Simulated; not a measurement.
**TeAs under changes of volume**

One of the cells (26.136 Å³/atom); the others are scaled copies at fixed shape and fractional positions:

```
Te As
1.0
     0.00000    2.96767    2.96767
     2.96767    0.00000    2.96767
     2.96767    2.96767    0.00000
Te As
1 1
Direct
  0.50000 0.50000 0.50000
  0.00000 0.00000 0.00000
```

The cell comes from a database or a generator and needn't be the stable form of this composition.

| Property | Result |
| --- | --- |
| Program | unnamed code |
| Functional | LDA |
| Potentials or basis | built-in PAW |
| Cutoff | 420 eV (not typed: the program's choice for these potentials) |
| k mesh | 8 × 8 × 8 |
| Occupations | fermi-dirac, width 0.05 eV |
| Spin | no spin polarisation |

```csv
volume (Å³/atom),energy over the lowest point (meV/atom),pressure (GPa)
24.568,0.00,0.1
25.091,2.01,-1.4
25.614,?,?
26.136,19.61,-4.0
26.659,34.25,-5.0
27.182,52.24,-6.0
27.705,73.20,-6.8
```

Q: What does the run at 25.614 Å³/atom give?

A: Energy over the lowest point 8.71 meV/atom; pressure -2.7 GPa.

Worked out: A Birch-Murnaghan fit of order 3 (a polynomial in V^(-2/3)) to the other rows has its minimum at 24.62 Å³/atom with B0 = V·E''(V) = 75 GPa and B' = 4.4. It gives 8.72 meV/atom at 25.614 Å³/atom, against the run's 8.71, and -dE/dV = -2.7 GPa, against -2.7.

Energies are extrapolated to zero smearing.

Caveats: the PAW data sets come from PBE, with cores solved anew for the run's functional, which leaves a small shift of forces and pressure.

Timing: 7 timed runs behind this (LDA single point; inputs of 2 atoms) took 0.98 to 1.6 s of wall time each (median 1 s), on 2 threads of Intel Xeon Platinum 8375C (Ice Lake). Launch command: `dft run input.yaml --threads 2 --pin off --max-ram 5632MiB --backend cpu --events-out ev --progress --plain --runs-dir out`. The hosts were shared, and the program was a development build.
